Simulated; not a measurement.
**Au⁺ in [Xe] 4f14 5d10: an all-electron calculation**

What are the levels of the gold ion Au+, how large are its shells, and how does its energy divide?

The numbers are computed with a radial shooting solver on a logarithmic mesh, Libxc functionals (non-relativistic Kohn-Sham, PBE, spin-polarised, spherical densities, point nucleus), except any that are marked as measured or tabulated.

### Step 1. What is computed

* element: gold (Z = 79)
* charge: +1
* electrons: 78
* configuration: [Xe] 4f14 5d10

The outer shells:

Au⁺
```
[Xe] core
4f [↑↓][↑↓][↑↓][↑↓][↑↓][↑↓][↑↓]
5d [↑↓][↑↓][↑↓][↑↓][↑↓]
```

### Step 2. The run

Settings of this run:

```text
Z 79
configuration [Xe] 4f14 5d10
relativity non-relativistic
functional pbe,pbe
spin polarised
nucleus point
```

Launch:

```sh
$ python run_ks.py task.json out
```

All runs below come from this command, one after another.

Q: Predict the outcome of this run.

The runs gave:

| quantity | value |
| --- | --- |
| total energy | -17868.8684 hartree |
| exchange-correlation share of it | 1.91 % |
| −T/E | 0.9998 |
| highest occupied level | 5d, -15.834 eV |
| most extended occupied level | 5d down, <r> = 1.55 bohr |
| radius at density 0.001 e/bohr³ | 3.73 bohr |
| maxima of the radial density | 4 |
| ionisation energy, NIST | 20.20 (exp.) eV |

What this shows: 5 principal shells are occupied and 4 maxima appear in the radial density; where shells overlap, one shows as a shoulder or not at all. −T/E = 0.9998, near the virial value of 1. Minus the highest eigenvalue, 15.834 eV, is 78 % of the tabulated ionisation energy (20.20 eV); the potential of a semilocal functional falls off too fast, so its top eigenvalue is too shallow. Relativity is left out here, which matters for elements this heavy.

**Sources of the measured values.**

From NIST: ionisation energy of Au⁺ 20.203 ± 0.025 eV.

Timing: the run behind this took 0.22 s of wall time on one thread of Arm Neoverse V2. The host was shared with other jobs.
